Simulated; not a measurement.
**YFe2 (Fd-3m): from the first guess to the electronic structure**

What volume does YFe2 (Fd-3m) take, and is it a metal or an insulator at this level? The pressure is brought towards zero step by step, and the electronic structure follows.

Program: an electronic-structure code. Level of theory: DFT PBE, scalar-relativistic, plane waves, PAW. These are calculated values, not measurements.

Spin polarisation is switched off on purpose; where the compound carries moments, volume, stiffness and gap are then not the real material's.

**Experimental background.**

“Origin of the metamagnetic transitions in Y1-xErxFe2(H,D)4.2 compounds”, 2020, arxiv:2007.11672 reports, for a powder of YFe2 at 300 K: lattice constant a 7.357 ± 0.001 Å.

The runs below are set against these values where they give the same quantity.

**1. The system as given**

It takes space group Fd-3m (No. 227, cubic). Conventional cell: a = 7.349 Å, b = 7.349 Å, c = 7.349 Å, α = 90.00°, β = 90.00°, γ = 90.00°. Y (site symmetry -43m) has 12 Fe at 3.05 Å and 4 Y at 3.18 Å as nearest neighbours. Fe (site symmetry -3m) has 6 Fe at 2.60 Å as nearest neighbours.

Coordinates:

```xyz
6
Lattice="0.0000 3.6746 3.6746 3.6746 0.0000 3.6746 3.6746 3.6746 0.0000" Properties=species:S:1:pos:R:3 pbc="T T T"
Y     1.8373    1.8373    1.8373
Y     0.0000    0.0000    0.0000
Fe    4.5932    4.5932    4.5932
Fe    4.5932    2.7559    2.7559
Fe    2.7559    4.5932    2.7559
Fe    2.7559    2.7559    4.5932
```

**2. The first run**

input.yaml

```yaml
crystal:
  lattice:
    - [0.0, 3.6745894854, 3.6745894854]
    - [3.6745894854, 0.0, 3.6745894854]
    - [3.6745894854, 3.6745894854, 0.0]
  atoms:
    - { symbol: "Y", position: [0.25, 0.25, 0.25] }
    - { symbol: "Y", position: [0.0, 0.0, 0.0] }
    - { symbol: Fe, position: [0.625, 0.625, 0.625] }
    - { symbol: Fe, position: [0.125, 0.625, 0.625] }
    - { symbol: Fe, position: [0.625, 0.125, 0.625] }
    - { symbol: Fe, position: [0.625, 0.625, 0.125] }
basis:
  ecutwfc: 420
  ecutrho_ratio: 4
kpoints:
  mp_grid: { grid: [10, 10, 10] }
hamiltonian:
  xc: pbe
scf:
  occupations: { method: gaussian, width: 0.05 }
output:
  forces: true
  stress: true
  eigenvalues: true
```

Started as:

```sh
dft run input.yaml --threads 1 --pin off --max-ram 2560MiB --backend cpu --events-out ev --progress --plain --runs-dir out
```

Log:

```text
Warning: RAYON_NUM_THREADS=1 ignored (pool sized by the plan → 1); use --threads N
Engine: dft, x86_64-unknown-linux-gnu
Pseudopotentials: kind: paw
Pseudopotential: Y, paw, valence charge 11, recommended cutoff 420 eV (normal), Y.paw
Pseudopotential: Fe, paw, valence charge 16, recommended cutoff 420 eV (normal), Fe.paw
Functional definition: PBE
  parameter kappa = 0.804
  parameter beta = 0.06672455060314922
  exchange = pbe_x(kappa = kappa, mu = beta*pi^2/3)
  correlation = pbe_c(beta = beta)
Crystal: 6 atoms, lattice volume = 99.233 Å³
Basis set: ecut = 420 eV, 1917 PW (Γ), exchange–correlation on 72×72×72 points (8 copies of the dense FFT grid, shifted against one another)
Bands: 52, of which v1, the nominal top of the filled ones, is band 43 counted from 1 (42 counted from 0)
Symmetry: 48 space group operations
Space group: Fd-3m (ITA 227), of the structure as read, at distance tolerance 4.6e-5 Å
k-points: 47 of 1000
Non-local potential: Y, projectors of the file, l = 0: 3, l = 1: 2, l = 2: 2, l = 3: 1
Non-local potential: Fe, projectors of the file, l = 0: 3, l = 1: 2, l = 2: 3, l = 3: 1
PAW form: soft (Blöchl's): semilocal exchange-correlation on the pseudo side does not see the compensation charge
PAW one-centre angular grid: Y, 590 points (default); XC on 64 Gauss nodes
PAW one-centre angular grid: Fe, 590 points (default); XC on 64 Gauss nodes
Initial density: superposition of atomic densities (neutral atoms: chi_scale 0, normalization atom), corrected by the library's trained network
Initial wavefunctions: pseudopotential atomic-orbital guess
Functional: x = pbe(κ = 0.804, μ = 0.2195149727645171), c = pbe(β = 0.06672455060314922)
SCF iter   1: F=—  HF=-25618.381310 eV  |F-HF|=—  |Δ(HF+E_count)|=         —  Δρ=6.54e-3  dr2=1.07e-2  ethr=1.77e-3  ⟨swp⟩=5.8  Hψ=8290  notcnv=0
preconditioner: auto → Kerker (q_TF=auto, 2.664 Å⁻¹)  [metal: Δε(μ)=0.004 eV  Ē_g=7.647 eV  σ=0.050 eV  W_gap=0.05  n_scr=26 (ndim 8)  ℏωp=26.4 eV  f_vac=0.000  D(μ)=17.67/eV (n_scr^D=330)]
SCF iter   2: F=—  HF=-25618.381142 eV  |F-HF|=—  |Δ(HF+E_count)|=   1.68e-4  Δρ=3.61e-3  dr2=4.18e-3  ethr=1.24e-5  ⟨swp⟩=2.0  Hψ=2942  notcnv=0
SCF iter   3: F=—  HF=-25618.380866 eV  |F-HF|=—  |Δ(HF+E_count)|=   2.75e-4  Δρ=9.02e-4  dr2=3.56e-4  ethr=4.86e-6  ⟨swp⟩=2.0  Hψ=2735  notcnv=0
SCF iter   4: F=—  HF=-25618.380812 eV  |F-HF|=—  |Δ(HF+E_count)|=   5.39e-5  Δρ=2.48e-4  dr2=4.03e-5  ethr=4.14e-7  ⟨swp⟩=1.8  Hψ=2541  notcnv=0
SCF iter   5: F=—  HF=-25618.380813 eV  |F-HF|=—  |Δ(HF+E_count)|=   1.34e-6  Δρ=1.37e-4  dr2=1.28e-5  ethr=4.69e-8  ⟨swp⟩=2.0  Hψ=3225  notcnv=0
SCF iter   6: F=—  HF=-25618.380812 eV  |F-HF|=—  |Δ(HF+E_count)|=   1.87e-6  Δρ=4.75e-5  dr2=2.43e-6  ethr=1.49e-8  ⟨swp⟩=1.4  Hψ=2432  notcnv=0
SCF iter   7: F=—  HF=-25618.380812 eV  |F-HF|=—  |Δ(HF+E_count)|=   6.78e-8  Δρ=2.17e-5  dr2=4.93e-7  ethr=2.83e-9  ⟨swp⟩=1.3  Hψ=2358  notcnv=0
SCF iter   8: F=-25618.380812 eV  HF=-25618.380812 eV  |F-HF|=8.34e-9  |Δ(HF+E_count)|=   1.37e-8  Δρ=3.10e-6  dr2=9.51e-9  ethr=1.16e-10  ⟨swp⟩=7.0  Hψ=8620  notcnv=0
SCF 1 converged in 8 iterations: F = -25618.380812 eV  dr2 = 9.51e-9
SCF converged after 8 iterations
Free energy (F): -25618.380812 eV
Harris-Foulkes:  -25618.380812 eV  (|F-HF|=8.34e-9)
Internal energy: -25618.358564 eV  (E = F + TS)
E sigma→0 (E₀):  -25618.369688 eV
Entropy (-TS):   -0.022248 eV (-3.708 meV/atom)
Fermi energy:    14.476498 eV
--- Per-component energies (eV) ---
  E_band       = -1198.818477
  E_kinetic    = 2018.360622
  E_local      = -11606.108647  (includes V_loc(G=0)·N_el)
  E_nonlocal   = 966.842559
  E_hartree    = 4863.815306
  E_xc         = -818.708888
  E_vxc        = -1005.935250  (∫ρ·V_xc dr)
  E_paw        = -11112.361938  (= ΣΔE_a)
  E_vpaw       = -1299.623111  (= ΣTr[D̂ρ^β])
  E_aug_tail   = 0.003417  (compensation charges beyond the density's cutoff)
  E_ewald      = -9930.200994
  E_smearing   = -0.022248  (= −TS)
  E_closure    = 0.000000  (closes the sum)
  Σ components = -25618.380812   (vs F -25618.380812, Δ=0.00e0)
--- Forces (eV/Å), atoms counted from 1 ---
  atom   1  Y      0.00000000    -0.00000000     0.00000000
  atom   2  Y      0.00000000    -0.00000000     0.00000000
  atom   3  Fe     0.00000000    -0.00000000    -0.00000000
  atom   4  Fe     0.00000000    -0.00000000    -0.00000000
  atom   5  Fe     0.00000000     0.00000000     0.00000000
  atom   6  Fe     0.00000000    -0.00000000    -0.00000000
  max |Σ_I F_I| component: 1.73e-17 eV/Å
--- Stress (GPa, compression-positive) ---
      -10.321345      -0.000000      -0.000000
       -0.000000     -10.321345      -0.000000
        0.000000      -0.000000     -10.321345
  P = ⅓ Tr σ = -10.3213 GPa (-103.213 kbar)
--- Band table (eV; the first three rows and the last of 47) ---
  k-point 0: bands = ["-72.0834", "-72.0491", "-72.0491", "-72.0491", "-38.4340", "-38.2361", "-38.2361", "-38.2361", "-38.0833", "-38.0833", "-38.0450", "-38.0450", "-38.0450", "-37.9931", "-37.9931", "-37.9931", "-27.2802", "-27.0969", "-7.5188", "-7.5188", "-7.5188", "-7.0747", "-7.0747", "-7.0747", "7.9886", "11.3601", "11.7077", "11.7077", "11.7077", "12.7830", "12.7830", "12.7830", "12.8066", "12.8066", "14.0647", "14.0647", "14.3641", "14.3641", "14.3641", "14.5295", "14.5295", "14.5425", "14.5425", "14.5425", "14.8467", "14.8467", "14.8467", "15.5826", "15.5826", "15.5826", "15.6353", "16.9150"]
  k-point 1: bands = ["-72.0828", "-72.0497", "-72.0491", "-72.0491", "-38.4300", "-38.2378", "-38.2350", "-38.2350", "-38.0824", "-38.0824", "-38.0475", "-38.0451", "-38.0451", "-37.9951", "-37.9951", "-37.9931", "-27.2768", "-27.1003", "-7.5242", "-7.5242", "-7.5186", "-7.0770", "-7.0690", "-7.0690", "8.0953", "11.3895", "11.7135", "11.7135", "11.7294", "12.7112", "12.7828", "12.7828", "12.8245", "12.8245", "13.9782", "13.9782", "14.2381", "14.3386", "14.3386", "14.4743", "14.4743", "14.5375", "14.6023", "14.6023", "14.7469", "14.9085", "14.9085", "15.3265", "15.5826", "15.6998", "15.6998", "16.8717"]
  k-point 2: bands = ["-72.0810", "-72.0515", "-72.0491", "-72.0491", "-38.4186", "-38.2430", "-38.2322", "-38.2322", "-38.0798", "-38.0798", "-38.0542", "-38.0452", "-38.0452", "-38.0004", "-38.0004", "-37.9931", "-27.2672", "-27.1098", "-7.5375", "-7.5375", "-7.5200", "-7.0808", "-7.0547", "-7.0547", "8.4040", "11.4231", "11.7333", "11.7333", "11.8124", "12.5192", "12.7966", "12.7966", "12.8794", "12.8794", "13.8347", "13.8347", "13.9007", "14.0648", "14.0648", "14.2850", "14.4924", "14.4924", "14.5243", "14.6745", "14.6745", "15.1468", "15.1797", "15.1797", "15.5825", "15.9144", "15.9144", "16.7661"]
  k-point 46: bands = ["-72.0662", "-72.0662", "-72.0491", "-72.0491", "-38.3251", "-38.3251", "-38.2135", "-38.2135", "-38.0762", "-38.0762", "-38.0548", "-38.0548", "-38.0310", "-38.0310", "-38.0126", "-38.0126", "-27.1883", "-27.1883", "-7.6322", "-7.6322", "-7.3021", "-7.3021", "-6.9630", "-6.9630", "10.6226", "10.6226", "11.8985", "11.8985", "12.5044", "12.5044", "12.6509", "12.6509", "12.8719", "12.8719", "13.1129", "13.1129", "13.4865", "13.4865", "13.6143", "13.6143", "13.9705", "13.9705", "14.2546", "14.2546", "14.7725", "14.7725", "15.3333", "15.3333", "16.6969", "16.6969", "16.8395", "16.8395"]
```

Run time: 6.1 s. Hardware: 1 thread of Intel Xeon 6975P-C (Granite Rapids), shared host; peak memory 0.5 GiB.

In short: volume 16.539 Å³/atom, pressure -10.32 GPa, a metal on this mesh.

**3. Volume 15.401 Å³/atom**

input.yaml: that of step 2 with these lines changed.

```diff
@@ -2,5 +2,5 @@
   lattice:
-    - [0.0, 3.6745894854, 3.6745894854]
-    - [3.6745894854, 0.0, 3.6745894854]
-    - [3.6745894854, 3.6745894854, 0.0]
+    - [0.0, 3.5882973436, 3.5882973436]
+    - [3.5882973436, 0.0, 3.5882973436]
+    - [3.5882973436, 3.5882973436, 0.0]
   atoms:
```

Started as:

```sh
dft run input.yaml --threads 1 --pin off --max-ram 2560MiB --backend cpu --events-out ev --progress --plain --runs-dir out
```

Log:

```text
Warning: RAYON_NUM_THREADS=1 ignored (pool sized by the plan → 1); use --threads N
[... 9 set-up lines as earlier in the session ...]
Crystal: 6 atoms, lattice volume = 92.405 Å³
Basis set: ecut = 420 eV, 1807 PW (Γ), exchange–correlation on 72×72×72 points (8 copies of the dense FFT grid, shifted against one another)
Bands: 52, of which v1, the nominal top of the filled ones, is band 43 counted from 1 (42 counted from 0)
[... 1 set-up line as earlier in the session ...]
Space group: Fd-3m (ITA 227), of the structure as read, at distance tolerance 4.5e-5 Å
k-points: 47 of 1000
[... 8 set-up lines as earlier in the session ...]
SCF iter   1: F=—  HF=-25618.661519 eV  |F-HF|=—  |Δ(HF+E_count)|=         —  Δρ=6.33e-3  dr2=9.85e-3  ethr=1.77e-3  ⟨swp⟩=5.8  Hψ=8185  notcnv=0
preconditioner: auto → Kerker (q_TF=auto, 2.696 Å⁻¹)  [metal: Δε(μ)=0.005 eV  Ē_g=7.800 eV  σ=0.050 eV  W_gap=0.06  n_scr=26 (ndim 8)  ℏωp=27.3 eV  f_vac=0.000  D(μ)=16.28/eV (n_scr^D=282)]
SCF iter   2: F=—  HF=-25618.661136 eV  |F-HF|=—  |Δ(HF+E_count)|=   3.83e-4  Δρ=3.50e-3  dr2=3.83e-3  ethr=1.15e-5  ⟨swp⟩=2.0  Hψ=2986  notcnv=0  defer=1
SCF iter   3: F=—  HF=-25618.660830 eV  |F-HF|=—  |Δ(HF+E_count)|=   3.06e-4  Δρ=1.02e-3  dr2=3.64e-4  ethr=4.45e-6  ⟨swp⟩=2.0  Hψ=2769  notcnv=0  defer=1
SCF iter   4: F=—  HF=-25618.660751 eV  |F-HF|=—  |Δ(HF+E_count)|=   7.90e-5  Δρ=2.36e-4  dr2=3.73e-5  ethr=4.23e-7  ⟨swp⟩=1.8  Hψ=2578  notcnv=0  defer=1
SCF iter   5: F=—  HF=-25618.660748 eV  |F-HF|=—  |Δ(HF+E_count)|=   2.46e-6  Δρ=1.14e-4  dr2=1.17e-5  ethr=4.34e-8  ⟨swp⟩=2.0  Hψ=3218  notcnv=0  defer=1
SCF iter   6: F=—  HF=-25618.660747 eV  |F-HF|=—  |Δ(HF+E_count)|=   1.14e-6  Δρ=4.19e-5  dr2=1.90e-6  ethr=1.37e-8  ⟨swp⟩=1.3  Hψ=2417  notcnv=0  defer=1
SCF iter   7: F=—  HF=-25618.660747 eV  |F-HF|=—  |Δ(HF+E_count)|=   7.22e-8  Δρ=2.21e-5  dr2=4.71e-7  ethr=2.21e-9  ⟨swp⟩=1.3  Hψ=2346  notcnv=0  defer=1
SCF iter   8: F=-25618.660747 eV  HF=-25618.660747 eV  |F-HF|=7.39e-9  |Δ(HF+E_count)|=   2.07e-8  Δρ=2.91e-6  dr2=8.19e-9  ethr=1.16e-10  ⟨swp⟩=6.2  Hψ=9003  notcnv=0
SCF 1 converged in 8 iterations: F = -25618.660747 eV  dr2 = 8.19e-9
SCF converged after 8 iterations
Free energy (F): -25618.660747 eV
Harris-Foulkes:  -25618.660747 eV  (|F-HF|=7.39e-9)
Internal energy: -25618.640293 eV  (E = F + TS)
E sigma→0 (E₀):  -25618.650520 eV
Entropy (-TS):   -0.020455 eV (-3.409 meV/atom)
Fermi energy:    15.738804 eV
--- Per-component energies (eV) ---
  E_band       = -1092.764956
  E_kinetic    = 2030.695891
  E_local      = -11241.946275  (includes V_loc(G=0)·N_el)
  E_nonlocal   = 964.094092
  E_hartree    = 4732.691507
  E_xc         = -823.246728
  E_vxc        = -1012.108840  (∫ρ·V_xc dr)
  E_paw        = -11111.927490  (= ΣΔE_a)
  E_vpaw       = -1298.896389  (= ΣTr[D̂ρ^β])
  E_aug_tail   = 0.003302  (compensation charges beyond the density's cutoff)
  E_ewald      = -10169.004591
  E_smearing   = -0.020455  (= −TS)
  E_closure    = 0.000000  (closes the sum)
  Σ components = -25618.660747   (vs F -25618.660747, Δ=0.00e0)
--- Forces (eV/Å), atoms counted from 1 ---
  atom   1  Y      0.00000000    -0.00000000    -0.00000000
  atom   2  Y     -0.00000000    -0.00000000     0.00000000
  atom   3  Fe     0.00000000    -0.00000000     0.00000000
  atom   4  Fe     0.00000000    -0.00000000    -0.00000000
  atom   5  Fe     0.00000000    -0.00000000    -0.00000000
  atom   6  Fe     0.00000000    -0.00000000     0.00000000
  max |Σ_I F_I| component: 4.63e-18 eV/Å
--- Stress (GPa, compression-positive) ---
       -2.290983      -0.000000      -0.000000
       -0.000000      -2.290983       0.000000
        0.000000      -0.000000      -2.290983
  P = ⅓ Tr σ = -2.2910 GPa (-22.910 kbar)
--- Band table (eV; the first three rows and the last of 47) ---
  k-point 0: bands = ["-70.8558", "-70.8089", "-70.8089", "-70.8089", "-37.2557", "-37.0112", "-37.0112", "-37.0112", "-36.8591", "-36.8591", "-36.8001", "-36.8001", "-36.8001", "-36.7430", "-36.7430", "-36.7430", "-25.8287", "-25.5871", "-6.1391", "-6.1391", "-6.1391", "-5.5963", "-5.5963", "-5.5963", "9.0300", "12.3460", "12.7132", "12.7132", "12.7132", "13.8881", "13.8881", "13.9314", "13.9314", "13.9314", "15.2078", "15.2078", "15.6171", "15.6171", "15.6171", "15.7974", "15.7974", "15.8112", "15.8112", "15.8112", "16.1617", "16.1617", "16.1617", "16.9753", "16.9753", "16.9753", "16.9799", "18.3692"]
  k-point 1: bands = ["-70.8549", "-70.8097", "-70.8089", "-70.8089", "-37.2504", "-37.0127", "-37.0096", "-37.0096", "-36.8579", "-36.8579", "-36.8042", "-36.8005", "-36.8005", "-36.7455", "-36.7455", "-36.7430", "-25.8241", "-25.5916", "-6.1457", "-6.1457", "-6.1390", "-5.5992", "-5.5891", "-5.5891", "9.1445", "12.3813", "12.7216", "12.7216", "12.7431", "13.8520", "13.9024", "13.9024", "13.9266", "13.9266", "15.1455", "15.1455", "15.4904", "15.5976", "15.5976", "15.7325", "15.7325", "15.8053", "15.8674", "15.8674", "16.0520", "16.2148", "16.2148", "16.6518", "16.9753", "17.0947", "17.0947", "18.3214"]
  k-point 2: bands = ["-70.8525", "-70.8122", "-70.8089", "-70.8089", "-37.2358", "-37.0171", "-37.0052", "-37.0052", "-36.8544", "-36.8544", "-36.8149", "-36.8017", "-36.8017", "-36.7522", "-36.7522", "-36.7430", "-25.8114", "-25.6042", "-6.1621", "-6.1621", "-6.1417", "-5.6034", "-5.5710", "-5.5710", "9.4742", "12.4358", "12.7491", "12.7491", "12.8481", "13.6416", "13.9081", "13.9081", "13.9765", "13.9765", "15.0231", "15.0231", "15.1427", "15.3020", "15.3020", "15.5568", "15.7556", "15.7556", "15.7899", "15.9517", "15.9517", "16.4459", "16.4857", "16.4857", "16.9752", "17.3068", "17.3068", "18.2098"]
  k-point 46: bands = ["-70.8324", "-70.8324", "-70.8089", "-70.8089", "-37.1166", "-37.1166", "-36.9749", "-36.9749", "-36.8494", "-36.8494", "-36.8220", "-36.8220", "-36.7903", "-36.7903", "-36.7676", "-36.7676", "-25.7076", "-25.7076", "-6.2815", "-6.2815", "-5.8740", "-5.8740", "-5.4543", "-5.4543", "11.7271", "11.7271", "13.0524", "13.0524", "13.5972", "13.5972", "13.7367", "13.7367", "13.9967", "13.9967", "14.2356", "14.2356", "14.6529", "14.6529", "14.7909", "14.7909", "15.1959", "15.1959", "15.5041", "15.5041", "16.0709", "16.0709", "16.7208", "16.7208", "18.1004", "18.1004", "18.3129", "18.3129"]
```

It took 5.9 s on 1 thread of Intel Xeon 6975P-C (Granite Rapids), shared host; peak memory 0.51 GiB.

Read off: volume 15.401 Å³/atom, pressure -2.29 GPa, no gap.

(Continued in part 2 of 2.)
